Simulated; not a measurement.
# CdPbS2: the effect of functional

CdPbS2:

```
Pb Cd S
1.0
     2.07928    1.20047    6.75248
    -2.07928    1.20047    6.75248
     0.00000   -2.40095    6.75248
Pb Cd S
1 1 2
Cartesian
  0.0000 0.0000 10.1287
  0.0000 0.0000 0.0000
  0.0000 0.0000 5.2410
  0.0000 0.0000 15.0164
```

The cell comes from a database or a generator and needn't be the stable form of this composition.

The cell isn't the ideal one: volume scaled by 1.06.

Alike in all runs:

```yaml
Program: an electronic-structure code
Task: single point
Potentials_or_basis: all-electron LAPW, scalar-relativistic
Basis_error_allowed: 0.002 eV/atom
k_mesh: 8 × 8 × 8
Occupations: fermi-dirac, width 0.05 eV
Spin: no spin polarisation
```

```csv
functional,cutoff,gap on the mesh (eV),pressure (GPa),largest force (eV/Å)
LDA,178 eV (chosen from the basis error),?,?,?
PBEsol,178 eV (chosen from the basis error),0.95,-6.3,0.02
r2SCAN,177 eV (chosen from the basis error),1.35,-4.7,0.01
```

Question: What does the run with functional LDA give?

Answer: gap on the mesh 0.86 eV; pressure -8.1 GPa; largest force 0.05 eV/Å.

Caveats: spin-orbit coupling is left out, which as a rule narrows the gap of such compounds by several tenths of an eV.

A k mesh can miss the band edges.

Wall time of the runs with 4 atoms in the input: PBEsol single point, 11 s; LDA single point, 12 s; r2SCAN single point, 14 s. They ran on 2 threads of Intel Xeon 6975P-C (Granite Rapids). This isn't a like-for-like benchmark. The hosts were shared with other jobs. The program was a development build.
